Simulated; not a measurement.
# SiNi2: lattice vibrations and screening, part 3 of 3

The task, for SiNi2: tighten the relaxation for response calculations, compute the phonons at Γ and, if it has a gap, its response to an electric field and read the electric field gradients at the nuclei.

DFT PBE, scalar-relativistic, plane waves, PAW. The steps go on from the part before.

## 4. Electric field gradients at the nuclei

input.yaml

```yaml
crystal:
  lattice:
    - [5.0042176551, 0.0, 0.0]
    - [0.0, 3.7388538322, 0.0]
    - [0.0, 0.0, 7.0866295748]
  atoms:
    - { symbol: Si, position: [0.2883148763, 0.75, 0.614219747] }
    - { symbol: Si, position: [0.7116851237, 0.25, 0.385780253] }
    - { symbol: Si, position: [0.2116851237, 0.25, 0.114219747] }
    - { symbol: Si, position: [0.7883148763, 0.75, 0.885780253] }
    - { symbol: Ni, position: [0.9590833417, 0.75, 0.205283113] }
    - { symbol: Ni, position: [0.0409166583, 0.25, 0.794716887] }
    - { symbol: Ni, position: [0.5409166583, 0.25, 0.705283113] }
    - { symbol: Ni, position: [0.4590833417, 0.75, 0.294716887] }
    - { symbol: Ni, position: [0.8293836336, 0.75, 0.5602183656] }
    - { symbol: Ni, position: [0.1706163664, 0.25, 0.4397816344] }
    - { symbol: Ni, position: [0.6706163664, 0.25, 0.0602183656] }
    - { symbol: Ni, position: [0.3293836336, 0.75, 0.9397816344] }
basis:
  ecutwfc: 420
kpoints:
  mp_grid: { grid: [8, 10, 6] }
hamiltonian:
  xc: pbe
scf:
  occupations: { method: fermi_dirac, width: 0.15 }
output:
  forces: true
  stress: true
  eigenvalues: true
  efg: {}
checkpoint:
  read: start.run
  write: ck
  compress: false
  write_wavefunctions: false
  write_every: 100000
```

Launch:

```
> dft run input.yaml --threads 4 --pin off --max-ram 10240MiB --backend cpu --events-out ev --progress --plain --runs-dir out
```

Log:

```text
Warning: RAYON_NUM_THREADS=4 ignored (pool sized by the plan → 4); use --threads N
band count auto-derived: 97 (N_el = 160.0; filled up to band 80; 96 by the electrons, moments and atoms)
Engine: dft, x86_64-unknown-linux-gnu
Pseudopotentials: kind: paw
Pseudopotential: Si, paw, valence charge 4, recommended cutoff 420 eV (normal), Si.paw
Pseudopotential: Ni, paw, valence charge 18, recommended cutoff 420 eV (normal), Ni.paw
Functional definition: PBE
  parameter kappa = 0.804
  parameter beta = 0.06672455060314922
  exchange = pbe_x(kappa = kappa, mu = beta*pi^2/3)
  correlation = pbe_c(beta = beta)
Crystal: 12 atoms, lattice volume = 132.591 Å³
Basis set: ecut = 420 eV, 2599 PW (Γ), exchange–correlation on 72×50×96 points (8 copies of the dense FFT grid, shifted against one another)
Bands: 97, of which v1, the nominal top of the filled ones, is band 80 counted from 1 (79 counted from 0)
Symmetry: 8 space group operations
Space group: Pnma (ITA 62), of the structure as read, at distance tolerance 5.1e-5 Å
k-points: 120 of 480
Non-local potential: Si, projectors of the file, l = 0: 2, l = 1: 2, l = 2: 2
Non-local potential: Ni, projectors of the file, l = 0: 3, l = 1: 2, l = 2: 3, l = 3: 1
PAW form: soft (Blöchl's): semilocal exchange-correlation on the pseudo side does not see the compensation charge
PAW one-centre angular grid: Si, 110 points (default); XC on 64 Gauss nodes
PAW one-centre angular grid: Ni, 590 points (default); XC on 64 Gauss nodes
Initial density: read from a saved state, or passed on in memory by an earlier SCF of this step, an earlier step, the calling program or the single point that the run made first
Initial wavefunctions: pseudopotential atomic-orbital guess
Functional: x = pbe(κ = 0.804, μ = 0.2195149727645171), c = pbe(β = 0.06672455060314922)
iter 1 solved again at ethr=3.74e-7 eV; its pass at ethr=3.10e-3 eV (dr2=5.99e-4 eV) is discarded
SCF iter   1: F=—  HF=-49267.770811 eV  |F-HF|=—  |Δ(HF+E_count)|=         —  Δρ=7.34e-7  dr2=3.84e-10  ethr=3.74e-7  ⟨swp⟩=3.0  Hψ=70175  notcnv=0
eigensolver tolerance schedule: the retry pair's looser diagonalisation over-reported the residual by 1560953.71 of it (diagonalisation noise at an unbounded share of the residual, at the tolerance the schedule requests for it); recorded, not acted on — ethr = c·dr2/N_el stays at c = 1.0e-1
preconditioner: auto → Kerker (q_TF=auto, 2.815 Å⁻¹)  [metal: Δε(μ)=0.007 eV  Ē_g=7.400 eV  σ=0.150 eV  W_gap=0.01  n_scr=52 (ndim 8)  ℏωp=31.6 eV  f_vac=0.000  D(μ)=5.26/eV (n_scr^D=44)]
SCF iter   2: F=—  HF=-49267.770821 eV  |F-HF|=—  |Δ(HF+E_count)|=   9.14e-6  Δρ=5.95e-7  dr2=2.45e-10  ethr=1.00e-12  ⟨swp⟩=3.9  Hψ=34579  notcnv=0
iter 3 did not close the SCF: its close was put off for the readings that it lacked (scf_convergence_deferred on its scf_iter line)
SCF iter   3: F=-49267.770821 eV  HF=-49267.770821 eV  |F-HF|=7.28e-11  |Δ(HF+E_count)|=  4.37e-11  Δρ=3.08e-7  dr2=6.54e-11  ethr=1.00e-12  ⟨swp⟩=1.0  Hψ=11640  notcnv=0
iter 4 did not close the SCF: its close was put off for the readings that it lacked (scf_convergence_deferred on its scf_iter line)
SCF iter   4: F=-49267.770821 eV  HF=-49267.770821 eV  |F-HF|=1.46e-11  |Δ(HF+E_count)|=    0.00e0  Δρ=1.39e-7  dr2=1.35e-11  ethr=1.00e-12  ⟨swp⟩=1.0  Hψ=11640  notcnv=0
iter 5 did not close the SCF: its close was put off for the readings that it lacked (scf_convergence_deferred on its scf_iter line)
SCF iter   5: F=-49267.770821 eV  HF=-49267.770821 eV  |F-HF|=0.00e0  |Δ(HF+E_count)|=    0.00e0  Δρ=1.01e-7  dr2=7.24e-12  ethr=1.00e-12  ⟨swp⟩=1.0  Hψ=11640  notcnv=0
iter 6 did not close the SCF: its close was put off for the readings that it lacked (scf_convergence_deferred on its scf_iter line)
SCF iter   6: F=-49267.770821 eV  HF=-49267.770821 eV  |F-HF|=7.28e-12  |Δ(HF+E_count)|=  1.46e-11  Δρ=6.31e-8  dr2=2.84e-12  ethr=1.00e-12  ⟨swp⟩=1.0  Hψ=11640  notcnv=0
SCF iter   7: F=-49267.770821 eV  HF=-49267.770821 eV  |F-HF|=7.28e-12  |Δ(HF+E_count)|=    0.00e0  Δρ=6.02e-8  dr2=2.58e-12  ethr=1.00e-12  ⟨swp⟩=1.0  Hψ=23824  notcnv=0
SCF 1 converged in 7 iterations: F = -49267.770821 eV  dr2 = 2.58e-12
SCF converged after 7 iterations
Free energy (F): -49267.770821 eV
Harris-Foulkes:  -49267.770821 eV  (|F-HF|=7.28e-12)
Internal energy: -49267.377851 eV  (E = F + TS)
E sigma→0 (E₀):  -49267.574336 eV
Entropy (-TS):   -0.392970 eV (-32.747 meV/atom)
Fermi energy:    16.968714 eV
--- Per-component energies (eV) ---
  E_band       = -2330.163568
  E_kinetic    = 2454.460880
  E_local      = -31882.603006  (includes V_loc(G=0)·N_el)
  E_nonlocal   = 5196.969672
  E_hartree    = 13612.019695
  E_xc         = -910.654084
  E_vxc        = -1077.609101  (∫ρ·V_xc dr)
  E_paw        = -15106.368292  (= ΣΔE_a)
  E_vpaw       = -4245.425798  (= ΣTr[D̂ρ^β])
  E_aug_tail   = 0.004069  (compensation charges beyond the density's cutoff)
  E_ewald      = -22631.206785
  E_smearing   = -0.392970  (= −TS)
  E_closure    = -0.000000  (closes the sum)
  Σ components = -49267.770821   (vs F -49267.770821, Δ=0.00e0)
--- Forces (eV/Å), atoms counted from 1 ---
  atom   1  Si    -0.00021128     0.00000000     0.00041546
  atom   2  Si     0.00021128     0.00000000    -0.00041546
  atom   3  Si     0.00021128    -0.00000000     0.00041546
  atom   4  Si    -0.00021128     0.00000000    -0.00041546
  atom   5  Ni     0.00010796     0.00000000    -0.00023713
  atom   6  Ni    -0.00010796     0.00000000     0.00023713
  atom   7  Ni    -0.00010796     0.00000000    -0.00023713
  atom   8  Ni     0.00010796     0.00000000     0.00023713
  atom   9  Ni     0.00008378     0.00000000     0.00080356
  atom  10  Ni    -0.00008378     0.00000000    -0.00080356
  atom  11  Ni    -0.00008378     0.00000000     0.00080356
  atom  12  Ni     0.00008378     0.00000000    -0.00080356
  max |Σ_I F_I| component: 1.47e-17 eV/Å
--- Stress (GPa, compression-positive) ---
       -0.003095       0.000000       0.000000
        0.000000       0.001878       0.000000
        0.000000       0.000000       0.002919
  P = ⅓ Tr σ = 0.0006 GPa (0.006 kbar)
--- PAW observables at the nuclei: V_zz in 10²¹ V/m², potentials from the cell's mean, atoms counted from 1 ---
  atom   1  Si V_zz =    +3.017933   η = 0.2390   by run symmetry: allowed
            electrostatic potential = -1367.724110 V   contact ρ = none
  atom   2  Si V_zz =    +3.017933   η = 0.2390   by run symmetry: allowed
            electrostatic potential = -1367.724110 V   contact ρ = none
  atom   3  Si V_zz =    +3.017933   η = 0.2390   by run symmetry: allowed
            electrostatic potential = -1367.724110 V   contact ρ = none
  atom   4  Si V_zz =    +3.017933   η = 0.2390   by run symmetry: allowed
            electrostatic potential = -1367.724110 V   contact ρ = none
  atom   5  Ni V_zz =    -1.719811   η = 0.9759   by run symmetry: allowed
            electrostatic potential = -3575.235306 V   contact ρ = none
  atom   6  Ni V_zz =    -1.719811   η = 0.9759   by run symmetry: allowed
            electrostatic potential = -3575.235306 V   contact ρ = none
  atom   7  Ni V_zz =    -1.719811   η = 0.9759   by run symmetry: allowed
            electrostatic potential = -3575.235306 V   contact ρ = none
  atom   8  Ni V_zz =    -1.719811   η = 0.9759   by run symmetry: allowed
            electrostatic potential = -3575.235306 V   contact ρ = none
  atom   9  Ni V_zz =    +1.069470   η = 0.5204   by run symmetry: allowed
            electrostatic potential = -3575.143346 V   contact ρ = none
  atom  10  Ni V_zz =    +1.069470   η = 0.5204   by run symmetry: allowed
            electrostatic potential = -3575.143346 V   contact ρ = none
  atom  11  Ni V_zz =    +1.069470   η = 0.5204   by run symmetry: allowed
            electrostatic potential = -3575.143346 V   contact ρ = none
  atom  12  Ni V_zz =    +1.069470   η = 0.5204   by run symmetry: allowed
            electrostatic potential = -3575.143346 V   contact ρ = none
--- Band table (eV; the first three rows and the last of 120) ---
  k-point 0: bands = ["-86.5718", "-86.5713", "-86.5671", "-86.5671", "-86.4351", "-86.4347", "-86.4283", "-86.4282", "-47.0436", "-47.0409", "-47.0399", "-47.0355", "-47.0023", "-46.9912", "-46.9771", "-46.9677", "-46.9462", "-46.9441", "-46.9204", "-46.9181", "-46.9089", "-46.9078", "-46.9059", "-46.9052", "-46.8643", "-46.8596", "-46.8189", "-46.8189", "-46.7892", "-46.7824", "-46.7575", "-46.7563", "4.3765", "6.9285", "6.9901", "8.8145", "10.3966", "10.8573", "11.6020", "11.9580", "12.2634", "12.3970", "12.5966", "12.6420", "12.8687", "12.9248", "13.0943", "13.2162", "13.5379", "13.6132", "13.7071", "13.7865", "13.8556", "13.8971", "14.2793", "14.3977", "14.4335", "14.5756", "14.6627", "14.7593", "14.8365", "14.8626", "15.0393", "15.0838", "15.0949", "15.1396", "15.1408", "15.2664", "15.3724", "15.3842", "15.4202", "15.6139", "15.6450", "15.7497", "15.7915", "15.8867", "16.0324", "16.0597", "16.3762", "16.7744", "17.6366", "17.8557", "18.7593", "19.2262", "19.4096", "19.8338", "20.4777", "20.4842", "21.1071", "21.4969", "22.0234", "22.1493", "23.1184", "23.2090", "23.4020", "24.6061", "24.7291"]
  k-point 1: bands = ["-86.5718", "-86.5714", "-86.5671", "-86.5671", "-86.4351", "-86.4347", "-86.4283", "-86.4282", "-47.0435", "-47.0416", "-47.0391", "-47.0356", "-47.0018", "-46.9924", "-46.9760", "-46.9682", "-46.9461", "-46.9442", "-46.9202", "-46.9183", "-46.9089", "-46.9079", "-46.9058", "-46.9053", "-46.8640", "-46.8600", "-46.8189", "-46.8189", "-46.7887", "-46.7828", "-46.7574", "-46.7564", "4.4564", "6.2451", "7.6794", "8.8201", "10.4303", "10.9172", "11.4053", "11.9202", "12.2614", "12.2942", "12.6475", "12.8076", "12.8445", "12.9056", "13.0509", "13.2662", "13.5158", "13.5926", "13.6019", "13.7338", "13.9069", "14.0372", "14.2338", "14.3552", "14.3627", "14.5268", "14.7640", "14.7784", "14.8045", "14.8206", "15.0628", "15.1033", "15.1242", "15.1994", "15.2373", "15.2619", "15.3594", "15.4134", "15.4351", "15.6314", "15.6420", "15.7396", "15.8185", "15.8677", "16.0223", "16.2296", "16.3059", "16.7348", "17.5578", "17.7823", "18.2112", "18.7291", "20.1673", "20.4275", "20.4822", "20.4830", "20.9779", "21.5053", "21.7935", "22.4256", "23.1134", "23.3295", "23.4164", "24.5001", "24.5589"]
  k-point 2: bands = ["-86.5717", "-86.5715", "-86.5671", "-86.5671", "-86.4350", "-86.4348", "-86.4283", "-86.4282", "-47.0433", "-47.0424", "-47.0379", "-47.0361", "-47.0002", "-46.9950", "-46.9737", "-46.9694", "-46.9458", "-46.9447", "-46.9197", "-46.9186", "-46.9087", "-46.9081", "-46.9057", "-46.9053", "-46.8631", "-46.8608", "-46.8189", "-46.8189", "-46.7874", "-46.7840", "-46.7572", "-46.7566", "4.6938", "5.6065", "8.2912", "8.8054", "10.5258", "11.0431", "11.1173", "11.7400", "12.1952", "12.3835", "12.5485", "12.6853", "12.9767", "13.0137", "13.0572", "13.3482", "13.4070", "13.4918", "13.5352", "13.6546", "13.9786", "14.1432", "14.2352", "14.2929", "14.3800", "14.4806", "14.7417", "14.7739", "14.8688", "14.8819", "15.0531", "15.0840", "15.1346", "15.2466", "15.3087", "15.3103", "15.3622", "15.4950", "15.4967", "15.6311", "15.6974", "15.7151", "15.8277", "15.9870", "16.0358", "16.1267", "16.6132", "16.6559", "16.8391", "17.9193", "18.1003", "18.2635", "20.0887", "20.1670", "20.8554", "21.0873", "21.1237", "21.5120", "21.9097", "23.1095", "23.2004", "23.3582", "23.7165", "23.9887", "24.3424"]
  k-point 119: bands = ["-86.5692", "-86.5692", "-86.5692", "-86.5692", "-86.4317", "-86.4317", "-86.4317", "-86.4317", "-47.0405", "-47.0405", "-47.0405", "-47.0405", "-46.9870", "-46.9870", "-46.9870", "-46.9870", "-46.9408", "-46.9408", "-46.9408", "-46.9408", "-46.8971", "-46.8971", "-46.8971", "-46.8971", "-46.8376", "-46.8376", "-46.8376", "-46.8376", "-46.7737", "-46.7737", "-46.7737", "-46.7737", "7.8271", "7.8271", "7.8271", "7.8271", "9.9211", "9.9211", "9.9211", "9.9211", "12.6084", "12.6084", "12.6084", "12.6084", "13.0514", "13.0514", "13.0514", "13.0514", "13.6298", "13.6298", "13.6298", "13.6298", "14.0494", "14.0494", "14.0494", "14.0494", "14.4372", "14.4372", "14.4372", "14.4372", "14.8211", "14.8211", "14.8211", "14.8211", "15.0364", "15.0364", "15.0364", "15.0364", "15.2607", "15.2607", "15.2607", "15.2607", "15.5619", "15.5619", "15.5619", "15.5619", "16.2709", "16.2709", "16.2709", "16.2709", "17.4585", "17.4585", "17.4585", "17.4585", "19.5202", "19.5202", "19.5202", "19.5202", "22.2816", "22.2816", "22.2816", "22.2816", "23.7177", "23.7177", "23.7177", "23.7177", "26.8678"]
```

Run time: 11 s. Hardware: 4 threads of Intel Xeon 6975P-C (Granite Rapids), shared host; peak memory 1.4 GiB.

One row a distinct site:

```
atom  V_zz (10²¹ V/m²)     η
 Si1              3.02  0.24
 Ni5             -1.72  0.98
 Ni9              1.07  0.52
```

## 5. What came out

What follows sums up all 3 parts.

| quantity | value |
| --- | --- |
| optical modes at Γ | 101 to 377 cm⁻¹ |
| largest V_zz, in size | 3.02 ×10²¹ V/m² at Si |

In words: No zone-centre mode is imaginary. That tests stability at Γ alone. Si1 feels the strongest gradient, 3.02 ×10²¹ V/m². η reaches 0.98, at a site without such an axis as would force it to zero. Spin polarisation is off in the runs that give these values; a magnetic solution could lie lower. For a metal these values are sensitive to the k mesh.
